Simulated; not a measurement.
# C2H7AlClN: one molecule under many settings, part 2 of 2

Gaussian basis; the settings change from run to run. Earlier steps stand in the parts before.

### Step 6. B2GP-PLYP/cc-pVTZ-DK

This run has unrestricted orbitals.

in.yaml reads:

```yaml
crystal:
  periodic: [false, false, false]
  atoms:
    - {symbol: C, position_ang: [-0.807548, 1.104029, 0.245812]}
    - {symbol: N, position_ang: [0.054672, -0.021701, -0.022268]}
    - {symbol: C, position_ang: [-0.447252, -1.253328, 0.540891]}
    - {symbol: Al, position_ang: [1.564577, 0.035750, -0.928977]}
    - {symbol: Cl, position_ang: [2.189094, 1.888318, -1.697449]}
    - {symbol: H, position_ang: [-0.924633, 1.269815, 1.325750]}
    - {symbol: H, position_ang: [-0.400712, 2.016998, -0.192650]}
    - {symbol: H, position_ang: [-1.812010, 0.946443, -0.170936]}
    - {symbol: H, position_ang: [0.226735, -2.085728, 0.320907]}
    - {symbol: H, position_ang: [-1.436332, -1.507829, 0.135419]}
    - {symbol: H, position_ang: [-0.548691, -1.184875, 1.632904]}
    - {symbol: H, position_ang: [2.419000, -1.262992, -1.155504]}
basis:
  gaussian: {orbitals: cc-pVTZ-DK}
magnetization: {spin_polarized: true, initial_magnetization: 0}
hamiltonian: {xc: {name: B2GP-PLYP}}
output: {forces: true}
```

Launch:

```sh
$ dft run in.yaml --threads 4 --pin off --events-out ev --progress --plain --max-ram 10444MiB
```

Standard output:

```text
Functional definition: B2GP-PLYP
  name "B2GP-PLYP"
  cite "Karton, Tarnopolsky, Lamère, Schatz & Martin, J. Phys. Chem. A 112, 12868 (2008) doi:10.1021/jp801805p"
  cite "Becke, Phys. Rev. A 38, 3098 (1988) doi:10.1103/PhysRevA.38.3098"
  cite "Lee, Yang & Parr, Phys. Rev. B 37, 785 (1988) doi:10.1103/PhysRevB.37.785"
  parameter a = 0.65
  parameter c = 0.36
  exchange = (1 - a)*b88_x + a*exact_x
  correlation = (1 - c)*lyp_c + c*(mp2_os + mp2_ss)
1471 factors; integrals over basis functions are off by at most 1.1e-3 eV
mean field evaluation 1: about -22827.1061 eV, gradient 3.2e1 eV
mean field evaluation 2: about -22827.2734 eV, gradient 3.2e1 eV
mean field evaluation 4: about -22832.0143 eV, gradient 4.4e0 eV
mean field evaluation 8: about -22832.1001 eV, gradient 6.3e-2 eV
mean field evaluation 16: about -22832.1001 eV, gradient 1.7e-5 eV
mean field -22832.10009528 eV, -839.0642023482 hartree, gradient 2.1e-6 eV, S^2 0.000000; 0 other end points of the search recorded, 0 dependent functions left out
13 core orbitals not correlated: weight in the atoms' cores, before any rotation towards them, 1.000 or more for the frozen orbitals, at most 0.000 for the correlated occupied ones
reference -22832.10024012 eV, -839.0642076711 hartree; 15, 15 occupied and 228, 228 virtual orbitals, 1471 factors
second order -25.99689060 eV of doubles, -0.00000000 eV of singles
the calculation of the forces begins
Total energy: -22841.45912074 eV, -839.4081401901 hartree
Relativity: scalar
Atom 0 at    -0.807548     1.104029     0.245812 Å, force    -0.248664     0.297602     0.082960 eV/Å
Atom 1 at     0.054672    -0.021701    -0.022268 Å, force     0.084263     0.000352    -0.049771 eV/Å
Atom 2 at    -0.447252    -1.253328     0.540891 Å, force    -0.154977    -0.329789     0.162966 eV/Å
Atom 3 at     1.564577     0.035750    -0.928977 Å, force     0.174324    -0.202887    -0.059446 eV/Å
Atom 4 at     2.189094     1.888318    -1.697449 Å, force     0.054857     0.123450    -0.059283 eV/Å
Atom 5 at    -0.924633     1.269815     1.325750 Å, force     0.016299    -0.031010    -0.164818 eV/Å
Atom 6 at    -0.400712     2.016998    -0.192650 Å, force    -0.070475    -0.145555     0.073349 eV/Å
Atom 7 at    -1.812010     0.946443    -0.170936 Å, force     0.153542     0.019259     0.066651 eV/Å
Atom 8 at     0.226735    -2.085728     0.320907 Å, force    -0.112030     0.130647     0.038234 eV/Å
Atom 9 at    -1.436332    -1.507829     0.135419 Å, force     0.150232     0.044833     0.065130 eV/Å
Atom 10 at    -0.548691    -1.184875     1.632904 Å, force     0.011199    -0.005687    -0.169406 eV/Å
Atom 11 at     2.419000    -1.262992    -1.155504 Å, force    -0.058570     0.098784     0.013434 eV/Å
Dipole moment:    -0.284670    -0.235538     0.219301 e Å
```

Run time: 23 s. Hardware: 4 threads of Arm Neoverse V2, shared host; peak memory 1.3 GiB.

Largest force 0.399 eV/Å, dipole 2.06 D, ⟨S²⟩ 0.000.

### Step 7. PBE0-DH/cc-pVTZ-DK

Set apart from the defaults: the search for lower states set to light.

Edit in.yaml of step 6 so:

```diff
@@ -17,4 +17,4 @@
   gaussian: {orbitals: cc-pVTZ-DK}
-magnetization: {spin_polarized: true, initial_magnetization: 0}
-hamiltonian: {xc: {name: B2GP-PLYP}}
+hamiltonian: {xc: {name: PBE0-DH}}
+scf: {lower_state_search: light}
 output: {forces: true}
```

Launched as before.

Standard output:

```text
Functional definition: PBE0-DH
  name "PBE0-DH"
  cite "Brémond & Adamo, J. Chem. Phys. 135, 024106 (2011) doi:10.1063/1.3604569"
  cite "Perdew, Burke & Ernzerhof, Phys. Rev. Lett. 77, 3865 (1996) doi:10.1103/PhysRevLett.77.3865"
  parameter a = 1/2
  parameter c = 1/8
  exchange = (1 - a)*pbe_x + a*exact_x
  correlation = (1 - c)*pbe_c + c*(mp2_os + mp2_ss)
1471 factors; integrals over basis functions are off by at most 1.1e-3 eV
mean field evaluation 1: about -22832.7640 eV, gradient 5.0e1 eV
mean field evaluation 2: about -22832.9015 eV, gradient 5.0e1 eV
mean field evaluation 4: about -22838.2719 eV, gradient 8.7e0 eV
mean field evaluation 8: about -22838.4250 eV, gradient 4.4e-1 eV
mean field evaluation 16: about -22838.4254 eV, gradient 1.3e-4 eV
mean field -22838.42542523 eV, -839.2966539364 hartree, gradient 3.1e-6 eV, S^2 0.000000; 0 other end points of the search recorded, 0 dependent functions left out
13 core orbitals not correlated: weight in the atoms' cores, before any rotation towards them, 1.000 or more for the frozen orbitals, at most 0.000 for the correlated occupied ones
reference -22838.42544903 eV, -839.2966548112 hartree; 15, 15 occupied and 228, 228 virtual orbitals, 1471 factors
second order -27.67968211 eV of doubles, -0.00000000 eV of singles
the calculation of the forces begins
Total energy: -22841.88540930 eV, -839.4238060057 hartree
Relativity: scalar
Atom 0 at    -0.807548     1.104029     0.245812 Å, force    -0.056173     0.022018     0.028370 eV/Å
Atom 1 at     0.054672    -0.021701    -0.022268 Å, force    -0.082374    -0.005139     0.050191 eV/Å
Atom 2 at    -0.447252    -1.253328     0.540891 Å, force    -0.043680    -0.031057     0.032590 eV/Å
Atom 3 at     1.564577     0.035750    -0.928977 Å, force     0.009387    -0.046317     0.004568 eV/Å
Atom 4 at     2.189094     1.888318    -1.697449 Å, force     0.007601     0.004087    -0.005610 eV/Å
Atom 5 at    -0.924633     1.269815     1.325750 Å, force     0.020288    -0.029402    -0.152735 eV/Å
Atom 6 at    -0.400712     2.016998    -0.192650 Å, force    -0.051196    -0.125330     0.057551 eV/Å
Atom 7 at    -1.812010     0.946443    -0.170936 Å, force     0.144977     0.016288     0.057568 eV/Å
Atom 8 at     0.226735    -2.085728     0.320907 Å, force    -0.088062     0.115247     0.027346 eV/Å
Atom 9 at    -1.436332    -1.507829     0.135419 Å, force     0.141446     0.042674     0.055142 eV/Å
Atom 10 at    -0.548691    -1.184875     1.632904 Å, force     0.015697    -0.003020    -0.156992 eV/Å
Atom 11 at     2.419000    -1.262992    -1.155504 Å, force    -0.017911     0.039950     0.002012 eV/Å
Dipole moment:    -0.280093    -0.241615     0.217897 e Å
```

Wall time 13 s (4 threads of Arm Neoverse V2, shared host); peak memory 0.85 GiB.

Largest force 0.158 eV/Å, dipole 2.06 D.

### Step 8. rPW86-PBE/aug-cc-pVDZ

Options: density fitting with def2-universal-jkfit, a grid of angular degree 47, rVV10 dispersion, high accuracy.

Edit in.yaml of step 7 so:

```diff
@@ -16,5 +16,4 @@
 basis:
-  gaussian: {orbitals: cc-pVTZ-DK}
-hamiltonian: {xc: {name: PBE0-DH}}
-scf: {lower_state_search: light}
-output: {forces: true}
+  gaussian: {orbitals: aug-cc-pVDZ, fitting: {mean_field: def2-universal-jkfit}, final_grid: {core_spheres: 20, valence_spheres: 16, degree: 47}}
+hamiltonian: {xc: {name: rPW86-PBE}, dispersion: rvv10}
+accuracy: high
```

The command is unchanged.

Standard output:

```text
Functional definition: rPW86-PBE+rVV10
  name "rPW86-PBE+rVV10"
  cite "Murray, Lee & Langreth, J. Chem. Theory Comput. 5, 2754 (2009) doi:10.1021/ct900365q"
  cite "Perdew, Burke & Ernzerhof, Phys. Rev. Lett. 77, 3865 (1996) doi:10.1103/PhysRevLett.77.3865"
  cite "Vydrov & Van Voorhis, J. Chem. Phys. 133, 244103 (2010) doi:10.1063/1.3521275"
  cite "Sabatini, Gorni & de Gironcoli, Phys. Rev. B 87, 041108(R) (2013) doi:10.1103/PhysRevB.87.041108"
  parent "pbe"
  exchange = rpw86_x
  correlation = pbe_c + rvv10(6.3, 0.0093)
609 factors; integrals over basis functions are off by at most 3.6e-1 eV
mean field evaluation 1: about -22801.6297 eV, gradient 8.7e1 eV
mean field evaluation 2: about -22685.6513 eV, gradient 2.1e2 eV
mean field evaluation 4: about -22818.8328 eV, gradient 2.9e1 eV
mean field evaluation 8: about -22820.5903 eV, gradient 1.3e-1 eV
mean field evaluation 16: about -22820.6011 eV, gradient 8.4e-5 eV
mean field -22820.60111155 eV, -838.6416224906 hartree, gradient 3.3e-8 eV, S^2 0.000000; 0 other end points of the search recorded, 0 dependent functions left out
reference -22820.60113725 eV, -838.6416234349 hartree; 28, 28 occupied and 158, 158 virtual orbitals, 609 factors
Total energy: -22820.60113725 eV, -838.6416234349 hartree
```

It took 23 s on 4 threads of Arm Neoverse V2, shared host; peak memory 0.32 GiB.

### Step 9. PBEsol/def2-TZVPP

Set apart from the defaults: the search for lower states set to light.

Edit in.yaml of step 8 so:

```diff
@@ -16,4 +16,4 @@
 basis:
-  gaussian: {orbitals: aug-cc-pVDZ, fitting: {mean_field: def2-universal-jkfit}, final_grid: {core_spheres: 20, valence_spheres: 16, degree: 47}}
-hamiltonian: {xc: {name: rPW86-PBE}, dispersion: rvv10}
-accuracy: high
+  gaussian: {orbitals: def2-TZVPP}
+hamiltonian: {xc: {name: PBEsol}}
+scf: {lower_state_search: light}
```

Same command.

Standard output:

```text
Functional definition: PBEsol
  name "PBEsol"
  cite "Perdew et al., Phys. Rev. Lett. 100, 136406 (2008) doi:10.1103/PhysRevLett.100.136406"
  cite "Perdew, Burke & Ernzerhof, Phys. Rev. Lett. 77, 3865 (1996) doi:10.1103/PhysRevLett.77.3865"
  parent pbesol
  exchange = pbesol_x
  correlation = pbesol_c
1491 factors; their error is unknown
mean field evaluation 1: about -22726.0561 eV, gradient 8.1e1 eV
mean field evaluation 2: about -22646.9853 eV, gradient 1.8e2 eV
mean field evaluation 4: about -22740.6285 eV, gradient 1.8e1 eV
mean field evaluation 8: about -22741.2034 eV, gradient 3.2e-1 eV
mean field evaluation 16: about -22741.1726 eV, gradient 4.6e-4 eV
mean field -22741.17259896 eV, -835.7226784913 hartree, gradient 7.0e-5 eV, S^2 0.000000; 0 other end points of the search recorded, 0 dependent functions left out
reference -22741.17264976 eV, -835.7226803583 hartree; 28, 28 occupied and 247, 247 virtual orbitals, 1491 factors
Total energy: -22741.17264976 eV, -835.7226803583 hartree
```

Run time: 1.9 s. Hardware: 4 threads of Arm Neoverse V2, shared host; peak memory 0.38 GiB.

### Step 10. LC-wPBE/STO-3G

Edit in.yaml of step 9 so:

```diff
@@ -16,4 +16,3 @@
 basis:
-  gaussian: {orbitals: def2-TZVPP}
-hamiltonian: {xc: {name: PBEsol}}
-scf: {lower_state_search: light}
+  gaussian: {orbitals: STO-3G}
+hamiltonian: {xc: {name: LC-wPBE}}
```

Launched as before.

Standard output:

```text
Functional definition: LC-wPBE
  name "LC-wPBE"
  cite "Vydrov & Scuseria, J. Chem. Phys. 125, 234109 (2006) doi:10.1063/1.2409292"
  cite "Heyd & Scuseria, J. Chem. Phys. 120, 7274 (2004) doi:10.1063/1.1668634"
  cite "Ernzerhof & Perdew, J. Chem. Phys. 109, 3313 (1998) doi:10.1063/1.476928"
  cite "Perdew, Burke & Ernzerhof, Phys. Rev. Lett. 77, 3865 (1996) doi:10.1103/PhysRevLett.77.3865"
  parent pbe
  parameter omega = 0.4/bohr
  exchange = pbe_x_sr(omega) + exact_x_lr(omega)
  correlation = pbe_c
500 factors; integrals over basis functions are off by at most 4.7e-5 eV
237 factors; integrals over basis functions are off by at most 2.8e-6 eV
mean field evaluation 1: about -22529.2502 eV, gradient 2.4e1 eV
mean field evaluation 2: about -22531.0479 eV, gradient 1.3e1 eV
mean field evaluation 4: about -22531.4577 eV, gradient 5.7e-1 eV
mean field evaluation 8: about -22531.3587 eV, gradient 8.6e-3 eV
mean field -22531.35874231 eV, -828.0121614765 hartree, gradient 2.0e-5 eV, S^2 0.000000; 0 other end points of the search recorded, 0 dependent functions left out
reference -22531.35874232 eV, -828.0121614766 hartree; 28, 28 occupied and 12, 12 virtual orbitals, 500 factors
Total energy: -22531.35874232 eV, -828.0121614766 hartree
```

Run time: 0.5 s. Hardware: 4 threads of Arm Neoverse V2, shared host.

### Step 11. The runs in one table

| level | charge | multiplicity | geometry | functions | energy (eV) | time |
| --- | --- | --- | --- | --- | --- | --- |
| SPW92/ANO-RCC-VTZP | 0 | 1 | relaxed | 256 | -22752.095 | 3 s |
| LC-wPBE/def2-TZVPP | 0 | 1 | relaxed | 275 | -22794.447 | 3.2 s |
| revPBE0/aug-cc-pVDZ | 0 | 3 | shaken | 186 | -22787.281 | 15 s |
| PBEsol/pcseg-2 | 0 | 1 | shaken, point charge | 256 | -22786.369 | 1 s |
| B2GP-PLYP/cc-pVTZ-DK | 0 | 1 | relaxed | 256 | -22841.459 | 23 s |
| PBE0-DH/cc-pVTZ-DK | 0 | 1 | relaxed | 256 | -22841.885 | 13 s |
| rPW86-PBE/aug-cc-pVDZ | 0 | 1 | relaxed | 186 | -22820.601 | 23 s |
| PBEsol/def2-TZVPP | 0 | 1 | relaxed | 275 | -22741.173 | 1.9 s |
| LC-wPBE/STO-3G | 0 | 1 | relaxed | 40 | -22531.359 | 0.5 s |

### Step 12. Summary of results

This closing draws on all 2 parts.

| quantity | value |
| --- | --- |
| runs | 9 |
| quickest | LC-wPBE/STO-3G, 0.5 s |
| slowest | rPW86-PBE/aug-cc-pVDZ, 23 s |
| spread of total energies, same state and geometry | 310.5 eV |
| dipole, same state and geometry | 2.05 to 2.06 D |

Run time spans a factor of 45, from LC-wPBE/STO-3G to rPW86-PBE/aug-cc-pVDZ. The jobs differ in tasks and options as well as level. The totals spread over 311 eV; they can't be compared across methods or bases. Some of these runs are scalar-relativistic and others not, which shifts the totals of all-electron atoms past neon by eV; core potentials, where a basis has them, take the core out of the total altogether. At the PBE0-D4/def2-TZVP geometry and in the same state, runs without warnings or point charges leave forces up to 0.40 eV/Å (B2GP-PLYP/cc-pVTZ-DK). At that geometry and state the dipole changes by 1 % between the lowest and highest value.
